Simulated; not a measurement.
# CuO: convergence and cost, part 2 of 2

The task, for CuO: test the mixing step.

DFT PBE, scalar-relativistic, plane waves, PAW. The steps go on from the part before.

**6. Mixing step set to 0.4**

input.yaml reads:

```yaml
crystal:
  lattice:
    - [1.990968, -2.15355, 0.0]
    - [1.990968, 2.15355, 0.0]
    - [0.0, 0.0, 5.155928]
  atoms:
    - { symbol: Cu, position: [0.0, 0.5, 0.0] }
    - { symbol: Cu, position: [0.5, 0.0, 0.5] }
    - { symbol: O, position: [0.5, 0.5, 0.25] }
    - { symbol: O, position: [0.5, 0.5, 0.75] }
basis:
  ecutwfc: 420
kpoints:
  mp_grid: { grid: [14, 14, 8] }
hamiltonian:
  xc: pbe
scf:
  occupations: { method: gaussian, width: 0.1 }
  mixing: { beta: 0.4 }
  max_iter: 120
  lower_state_search: "off"
  initial_density: { chi_scale: 0, normalization: atom }
output:
  forces: true
  stress: true
  eigenvalues: true
```

Launch:

```bash
dft run input.yaml --threads 1 --pin off --max-ram 2560MiB --backend cpu --events-out ev --progress --plain --runs-dir out
```

Output:

```text
Warning: RAYON_NUM_THREADS=1 ignored (pool sized by the plan → 1); use --threads N
Engine: dft, aarch64-unknown-linux-gnu
Pseudopotentials: kind: paw
Pseudopotential: Cu, paw, valence charge 19, recommended cutoff 420 eV (normal), Cu.paw
Pseudopotential: O, paw, valence charge 6, recommended cutoff 420 eV (normal), O.paw
Functional definition: PBE
  parameter kappa = 0.804
  parameter beta = 0.06672455060314922
  exchange = pbe_x(kappa = kappa, mu = beta*pi^2/3)
  correlation = pbe_c(beta = beta)
Crystal: 4 atoms, lattice volume = 44.214 Å³
Basis set: ecut = 420 eV, 841 PW (Γ), exchange–correlation on 40×40×72 points (8 copies of the dense FFT grid, shifted against one another)
Bands: 30, of which v1, the nominal top of the filled ones, is band 25 counted from 1 (24 counted from 0)
Symmetry: 8 space group operations
Space group: Cccm (ITA 66), of the structure as read, at distance tolerance 3.5e-5 Å
k-points: 285 of 1568
Non-local potential: Cu, projectors of the file, l = 0: 3, l = 1: 2, l = 2: 3, l = 3: 1
Non-local potential: O, projectors of the file, l = 0: 2, l = 1: 2, l = 2: 1
PAW form: soft (Blöchl's): semilocal exchange-correlation on the pseudo side does not see the compensation charge
PAW one-centre angular grid: Cu, 590 points (default); XC on 64 Gauss nodes
PAW one-centre angular grid: O, 110 points (default); XC on 64 Gauss nodes
Initial density: superposition of atomic densities (neutral atoms: chi_scale 0, normalization atom)
Initial wavefunctions: pseudopotential atomic-orbital guess
Functional: x = pbe(κ = 0.804, μ = 0.2195149727645171), c = pbe(β = 0.06672455060314922)
SCF iter   1: F=—  HF=-14388.887268 eV  |F-HF|=—  |Δ(HF+E_count)|=         —  Δρ=2.99e-1  dr2=3.27e1  ethr=3.10e-3  ⟨swp⟩=4.7  Hψ=28611  notcnv=0
preconditioner: auto → Kerker (q_TF=auto, 2.785 Å⁻¹)  [metal: Δε(μ)=0.007 eV  Ē_g=10.836 eV  σ=0.100 eV  W_gap=0.04  n_scr=16 (ndim 8)  ℏωp=32.6 eV  f_vac=0.004  D(μ)=5.74/eV (n_scr^D=86)]
SCF iter   2: F=—  HF=-14383.940273 eV  |F-HF|=—  |Δ(HF+E_count)|=    4.95e0  Δρ=8.54e-2  dr2=1.25e0  ethr=3.10e-3  ⟨swp⟩=3.2  Hψ=23077  notcnv=0  defer=1
SCF iter   3: F=—  HF=-14382.935465 eV  |F-HF|=—  |Δ(HF+E_count)|=    1.00e0  Δρ=5.69e-2  dr2=1.54e0  ethr=2.51e-3  ⟨swp⟩=2.6  Hψ=19398  notcnv=0  defer=88
SCF iter   4: F=—  HF=-14382.620958 eV  |F-HF|=—  |Δ(HF+E_count)|=   3.15e-1  Δρ=2.33e-2  dr2=2.70e-1  ethr=2.51e-3  ⟨swp⟩=2.0  Hψ=12096  notcnv=0  defer=59
SCF iter   5: F=—  HF=-14382.562198 eV  |F-HF|=—  |Δ(HF+E_count)|=   5.88e-2  Δρ=1.05e-2  dr2=3.09e-2  ethr=5.41e-4  ⟨swp⟩=2.0  Hψ=12442  notcnv=0  defer=59
SCF iter   6: F=—  HF=-14382.562219 eV  |F-HF|=—  |Δ(HF+E_count)|=   2.09e-5  Δρ=2.90e-3  dr2=5.06e-3  ethr=6.17e-5  ⟨swp⟩=2.0  Hψ=14059  notcnv=0  defer=65
SCF iter   7: F=—  HF=-14382.561314 eV  |F-HF|=—  |Δ(HF+E_count)|=   9.04e-4  Δρ=5.45e-4  dr2=1.63e-4  ethr=1.01e-5  ⟨swp⟩=2.4  Hψ=12690  notcnv=0  defer=65
SCF iter   8: F=—  HF=-14382.561359 eV  |F-HF|=—  |Δ(HF+E_count)|=   4.47e-5  Δρ=1.54e-4  dr2=1.17e-5  ethr=3.27e-7  ⟨swp⟩=2.1  Hψ=12165  notcnv=0  defer=65
SCF iter   9: F=—  HF=-14382.561223 eV  |F-HF|=—  |Δ(HF+E_count)|=   1.35e-4  Δρ=7.20e-5  dr2=1.95e-6  ethr=2.34e-8  ⟨swp⟩=2.1  Hψ=12312  notcnv=0  defer=65
SCF iter  10: F=-14382.561224 eV  HF=-14382.561224 eV  |F-HF|=2.44e-8  |Δ(HF+E_count)|=   1.33e-7  Δρ=1.15e-5  dr2=5.74e-8  ethr=2.00e-10  ⟨swp⟩=4.5  Hψ=36580  notcnv=0
the search or the solves at the SCF's close seem to have found levels that the self-consistency loop had missed (the run counts 3). By its estimate they hold under 1e-12 electrons; where the run keeps them, the occupations were computed again with them
SCF 1 converged in 10 iterations: F = -14382.561224 eV  dr2 = 5.74e-8
SCF converged after 10 iterations
Free energy (F): -14382.561224 eV
Harris-Foulkes:  -14382.561224 eV  (|F-HF|=2.44e-8)
Internal energy: -14382.548126 eV  (E = F + TS)
E sigma→0 (E₀):  -14382.554675 eV
Entropy (-TS):   -0.013097 eV (-3.274 meV/atom)
Fermi energy:    10.918645 eV
--- Per-component energies (eV) ---
  E_band       = -924.962172
  E_kinetic    = 941.551587
  E_local      = -10139.807195  (includes V_loc(G=0)·N_el)
  E_nonlocal   = 876.041355
  E_hartree    = 4389.403304
  E_xc         = -323.462269
  E_vxc        = -415.157552  (∫ρ·V_xc dr)
  E_paw        = -3637.376700  (= ΣΔE_a)
  E_vpaw       = -966.393808  (= ΣTr[D̂ρ^β])
  E_aug_tail   = 0.005607  (compensation charges beyond the density's cutoff)
  E_ewald      = -6488.903815
  E_smearing   = -0.013097  (= −TS)
  E_closure    = 0.000000  (closes the sum)
  Σ components = -14382.561224   (vs F -14382.561224, Δ=0.00e0)
--- Forces (eV/Å), atoms counted from 1 ---
  atom   1  Cu     0.00000000     0.00000000    -0.00000000
  atom   2  Cu     0.00000000     0.00000000     0.00000000
  atom   3  O      0.00000000     0.00000000     0.00000000
  atom   4  O      0.00000000     0.00000000    -0.00000000
  max |Σ_I F_I| component: 1.26e-29 eV/Å
--- Stress (GPa, compression-positive) ---
        2.053563      -0.000000       0.000000
       -0.000000       0.948844       0.000000
        0.000000       0.000000       1.225606
  P = ⅓ Tr σ = 1.4093 GPa (14.093 kbar)
--- Band table (eV; the first three rows and the last of 285) ---
  k-point 0: bands = ["-101.8071", "-101.8068", "-59.3030", "-59.3028", "-59.2687", "-59.2630", "-58.9619", "-58.9616", "-8.9357", "-7.6272", "2.7557", "5.3942", "5.5557", "7.1835", "7.4360", "7.4479", "7.6256", "7.9079", "8.3723", "8.4905", "8.5402", "8.5539", "8.6135", "9.0009", "11.4824", "11.6673", "12.2941", "16.9848", "18.1652", "24.2193"]
  k-point 1: bands = ["-101.8071", "-101.8068", "-59.3030", "-59.3028", "-59.2685", "-59.2632", "-58.9619", "-58.9616", "-8.8941", "-7.6883", "2.9092", "5.4048", "5.5555", "7.1740", "7.3560", "7.3616", "7.5825", "7.6260", "8.4460", "8.5457", "8.6101", "8.6178", "8.6874", "8.9627", "11.4185", "11.5966", "12.5158", "16.4878", "18.7943", "24.2673"]
  k-point 2: bands = ["-101.8071", "-101.8068", "-59.3030", "-59.3028", "-59.2678", "-59.2638", "-58.9619", "-58.9616", "-8.7732", "-7.8556", "3.3499", "5.4340", "5.5523", "6.6953", "7.1996", "7.2030", "7.3671", "7.6216", "8.5069", "8.5555", "8.6008", "8.8623", "8.9014", "8.9770", "11.2528", "11.4071", "13.0480", "15.7528", "19.9043", "24.4151"]
  k-point 284: bands = ["-101.8058", "-101.8058", "-59.3141", "-59.3141", "-59.2638", "-59.2638", "-58.9705", "-58.9705", "-7.5807", "-7.5807", "4.9353", "4.9353", "5.2807", "5.2807", "5.4662", "5.4662", "8.0242", "8.0242", "8.5650", "8.5650", "9.0061", "9.0061", "9.5012", "9.5012", "10.4049", "10.4049", "14.9196", "14.9196", "20.9518", "20.9518"]
```

It took 26 s on 1 thread of Arm Neoverse V1, shared host; peak memory 0.5 GiB.

Read-out: -3595.6387 eV/atom at zero smearing, pressure 1.41 GPa and no gap on the mesh.

**7. Mixing step: 1**

Edit input.yaml of step 6 so:

```diff
@@ -18,3 +18,3 @@
   occupations: { method: gaussian, width: 0.1 }
-  mixing: { beta: 0.4 }
+  mixing: { beta: 1.0 }
   max_iter: 120
```

Launch:

```bash
dft run input.yaml --threads 1 --pin off --max-ram 2560MiB --backend cpu --events-out ev --progress --plain --runs-dir out
```

Output:

```text
Warning: RAYON_NUM_THREADS=1 ignored (pool sized by the plan → 1); use --threads N
[... 9 set-up lines as earlier in the session ...]
Crystal: 4 atoms, lattice volume = 44.214 Å³
Basis set: ecut = 420 eV, 841 PW (Γ), exchange–correlation on 40×40×72 points (8 copies of the dense FFT grid, shifted against one another)
Bands: 30, of which v1, the nominal top of the filled ones, is band 25 counted from 1 (24 counted from 0)
[... 2 set-up lines as earlier in the session ...]
k-points: 285 of 1568
[... 8 set-up lines as earlier in the session ...]
SCF iter   1: F=—  HF=-14388.887268 eV  |F-HF|=—  |Δ(HF+E_count)|=         —  Δρ=2.99e-1  dr2=3.27e1  ethr=3.10e-3  ⟨swp⟩=4.7  Hψ=28611  notcnv=0
preconditioner: auto → Kerker (q_TF=auto, 2.785 Å⁻¹)  [metal: Δε(μ)=0.007 eV  Ē_g=10.836 eV  σ=0.100 eV  W_gap=0.04  n_scr=16 (ndim 8)  ℏωp=32.6 eV  f_vac=0.004  D(μ)=5.74/eV (n_scr^D=86)]
SCF iter   2: F=—  HF=-14403.829842 eV  |F-HF|=—  |Δ(HF+E_count)|=    1.49e1  Δρ=5.05e-1  dr2=6.49e1  ethr=3.10e-3  ⟨swp⟩=4.5  Hψ=29874  notcnv=0  defer=1  recentre
SCF iter   3: F=—  HF=-14383.353659 eV  |F-HF|=—  |Δ(HF+E_count)|=    2.05e1  Δρ=1.03e-1  dr2=3.95e0  ethr=3.10e-3  ⟨swp⟩=4.0  Hψ=24986  notcnv=0  defer=162
SCF iter   4: F=—  HF=-14382.543566 eV  |F-HF|=—  |Δ(HF+E_count)|=   8.10e-1  Δρ=3.44e-2  dr2=2.30e-1  ethr=3.10e-3  ⟨swp⟩=2.5  Hψ=15512  notcnv=0  defer=41
SCF iter   5: F=—  HF=-14382.566170 eV  |F-HF|=—  |Δ(HF+E_count)|=   2.26e-2  Δρ=9.72e-3  dr2=2.62e-2  ethr=4.60e-4  ⟨swp⟩=2.0  Hψ=15236  notcnv=0  defer=108
SCF iter   6: F=—  HF=-14382.561551 eV  |F-HF|=—  |Δ(HF+E_count)|=   4.62e-3  Δρ=4.54e-3  dr2=9.11e-3  ethr=5.25e-5  ⟨swp⟩=2.1  Hψ=14385  notcnv=0  defer=108
SCF iter   7: F=—  HF=-14382.561368 eV  |F-HF|=—  |Δ(HF+E_count)|=   1.83e-4  Δρ=1.15e-3  dr2=2.32e-4  ethr=1.82e-5  ⟨swp⟩=2.2  Hψ=12192  notcnv=0  defer=108
SCF iter   8: F=—  HF=-14382.561356 eV  |F-HF|=—  |Δ(HF+E_count)|=   1.20e-5  Δρ=4.55e-4  dr2=7.08e-5  ethr=4.63e-7  ⟨swp⟩=2.1  Hψ=13520  notcnv=0  defer=108
SCF iter   9: F=—  HF=-14382.561224 eV  |F-HF|=—  |Δ(HF+E_count)|=   1.33e-4  Δρ=1.72e-4  dr2=9.52e-6  ethr=1.42e-7  ⟨swp⟩=1.7  Hψ=10055  notcnv=0  defer=108
SCF iter  10: F=—  HF=-14382.561224 eV  |F-HF|=—  |Δ(HF+E_count)|=   9.40e-8  Δρ=2.04e-5  dr2=1.89e-7  ethr=1.90e-8  ⟨swp⟩=2.5  Hψ=12612  notcnv=0  defer=108
SCF iter  11: F=-14382.561224 eV  HF=-14382.561224 eV  |F-HF|=1.23e-8  |Δ(HF+E_count)|=   5.12e-8  Δρ=5.69e-6  dr2=1.69e-8  ethr=2.00e-10  ⟨swp⟩=5.9  Hψ=32537  notcnv=0
the search or the solves at the SCF's close seem to have found levels that the self-consistency loop had missed (the run counts 1). By its estimate they hold under 1e-12 electrons; where the run keeps them, the occupations were computed again with them
SCF 1 converged in 11 iterations: F = -14382.561224 eV  dr2 = 1.69e-8
SCF converged after 11 iterations
Free energy (F): -14382.561224 eV
Harris-Foulkes:  -14382.561224 eV  (|F-HF|=1.23e-8)
Internal energy: -14382.548126 eV  (E = F + TS)
E sigma→0 (E₀):  -14382.554675 eV
Entropy (-TS):   -0.013097 eV (-3.274 meV/atom)
Fermi energy:    10.918710 eV
--- Per-component energies (eV) ---
  E_band       = -924.958271
  E_kinetic    = 941.551239
  E_local      = -10139.800132  (includes V_loc(G=0)·N_el)
  E_nonlocal   = 876.039608
  E_hartree    = 4389.397715
  E_xc         = -323.462407
  E_vxc        = -415.157745  (∫ρ·V_xc dr)
  E_paw        = -3637.375941  (= ΣΔE_a)
  E_vpaw       = -966.391441  (= ΣTr[D̂ρ^β])
  E_aug_tail   = 0.005607  (compensation charges beyond the density's cutoff)
  E_ewald      = -6488.903815
  E_smearing   = -0.013097  (= −TS)
  E_closure    = -0.000000  (closes the sum)
  Σ components = -14382.561224   (vs F -14382.561224, Δ=0.00e0)
--- Forces (eV/Å), atoms counted from 1 ---
  atom   1  Cu    -0.00000000     0.00000000    -0.00000000
  atom   2  Cu     0.00000000    -0.00000000     0.00000000
  atom   3  O      0.00000000     0.00000000     0.00000000
  atom   4  O      0.00000000     0.00000000    -0.00000000
  max |Σ_I F_I| component: 1.26e-29 eV/Å
--- Stress (GPa, compression-positive) ---
        2.053446      -0.000000       0.000000
       -0.000000       0.948664       0.000000
        0.000000       0.000000       1.225830
  P = ⅓ Tr σ = 1.4093 GPa (14.093 kbar)
--- Band table (eV; the first three rows and the last of 285) ---
  k-point 0: bands = ["-101.8070", "-101.8067", "-59.3030", "-59.3027", "-59.2686", "-59.2629", "-58.9618", "-58.9614", "-8.9356", "-7.6271", "2.7558", "5.3942", "5.5558", "7.1836", "7.4361", "7.4479", "7.6257", "7.9079", "8.3724", "8.4906", "8.5403", "8.5540", "8.6136", "9.0009", "11.4824", "11.6673", "12.2942", "16.9849", "18.1653", "24.2193"]
  k-point 1: bands = ["-101.8070", "-101.8067", "-59.3030", "-59.3027", "-59.2684", "-59.2631", "-58.9618", "-58.9614", "-8.8941", "-7.6882", "2.9092", "5.4048", "5.5556", "7.1741", "7.3561", "7.3616", "7.5825", "7.6261", "8.4461", "8.5458", "8.6102", "8.6179", "8.6874", "8.9627", "11.4185", "11.5967", "12.5159", "16.4879", "18.7944", "24.2673"]
  k-point 2: bands = ["-101.8070", "-101.8067", "-59.3029", "-59.3027", "-59.2678", "-59.2638", "-58.9617", "-58.9615", "-8.7731", "-7.8556", "3.3500", "5.4341", "5.5523", "6.6954", "7.1996", "7.2031", "7.3672", "7.6216", "8.5070", "8.5556", "8.6009", "8.8624", "8.9015", "8.9771", "11.2529", "11.4072", "13.0480", "15.7529", "19.9044", "24.4151"]
  k-point 284: bands = ["-101.8058", "-101.8058", "-59.3140", "-59.3140", "-59.2637", "-59.2637", "-58.9704", "-58.9704", "-7.5806", "-7.5806", "4.9353", "4.9353", "5.2808", "5.2808", "5.4663", "5.4663", "8.0243", "8.0243", "8.5651", "8.5651", "9.0062", "9.0062", "9.5013", "9.5013", "10.4050", "10.4050", "14.9196", "14.9196", "20.9519", "20.9519"]
```

It took 28 s on 1 thread of Arm Neoverse V1, shared host; peak memory 0.5 GiB.

Result: -3595.6387 eV/atom at zero smearing, pressure 1.41 GPa and no gap on the mesh.

**8. What the mixing step changes**

Each run starts from the atoms' densities, without the program's better default start.

```
mixing step  converged  SCF cycles  energy above the lowest (meV/atom)  CPU time
       0.02        yes          11                                0.00      27 s
       0.05        yes          12                                0.00      28 s
        0.1        yes          12                                0.00      27 s
        0.4        yes          10                                0.00      26 s
          1        yes          11                                0.00      28 s
```

Times: CPU seconds on a shared machine, a rough guide.

Residual dr2 (eV) at cycles 1, 3, 5 and 9:

```
mixing step        1        3        5        9
       0.02  3.3e+01  1.1e+00  8.4e-02  4.6e-05
       0.05  3.3e+01  1.1e+00  6.8e-02  2.9e-05
        0.1  3.3e+01  1.1e+00  6.2e-02  2.1e-05
        0.4  3.3e+01  1.5e+00  3.1e-02  1.9e-06
          1  3.3e+01  4.0e+00  2.6e-02  9.5e-06
```

**9. Results**

The summary covers parts 1 to 2.

| quantity | value |
| --- | --- |
| fewest cycles, mixing step | 10 with 0.4 |

In words: Cycles by mixing step: 10 for 0.4, up to 12 for 0.05 and 0.1. The converged energies agree, as they must where the state is the same. The default mixer learns its step from the history of residuals, so the typed step mostly sets the first cycles. Spin polarisation is off in the runs that give these values; a magnetic solution could lie lower.
